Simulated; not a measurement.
## RuRh under changes of volume

One of the cells (13.663 Å³/atom); the others are scaled copies at fixed shape and fractional positions:

```xyz
2
Lattice="2.7094 0.0000 0.0000 -1.3547 2.3464 0.0000 0.0000 0.0000 4.2984" Properties=species:S:1:pos:R:3 pbc="T T T"
Rh    1.3547    0.7821    0.0000
Ru    0.0000    0.0000    2.1492
```

The cell comes from a database or a generator and needn't be the stable form of this composition.

```yaml
Program: an electronic-structure code
Functional: HSE06
Potentials_or_basis: built-in PAW
Cutoff: "420 eV (not typed: the program's choice for these potentials)"
k_mesh: 6 × 6 × 4
Occupations: fermi-dirac, width 0.05 eV
Spin: no spin polarisation
```

```csv
volume (Å³/atom),energy over the lowest point (meV/atom),pressure (GPa)
12.843,22.36,14.5
13.117,?,?
13.390,0.00,-0.6
13.663,6.55,-6.8
13.937,23.14,-12.4
14.210,48.58,-17.2
14.483,81.86,-21.5
```

**Question.** What does the run at 13.117 Å³/atom give?

**Answer.** Energy over the lowest point 4.77 meV/atom; pressure 6.5 GPa.

Worked out: A Birch-Murnaghan fit of order 3 (a polynomial in V^(-2/3)) to the other rows has its minimum at 13.36 Å³/atom with B0 = V·E''(V) = 328 GPa and B' = 4.9 at fixed shape and positions, which overstates the stiffness. It gives 4.77 meV/atom at 13.117 Å³/atom, against the run's 4.77, and -dE/dV = 6.4 GPa, against 6.5.

Energies are extrapolated to zero smearing.

Caveats: all runs use coarse meshes; the PAW data sets come from PBE, with cores solved anew for the run's functional, which leaves a small shift of forces and pressure; the thresholds are loose for stress.

Timing: 7 timed runs behind this (HSE06 single point; inputs of 2 atoms) took 9 to 10 s of wall time each (median 9.1 s), on one NVIDIA H100 GPU, with 2 threads of AMD EPYC 7R13 (Zen 3). The hosts were shared, so the times are rough. The program was a development build.
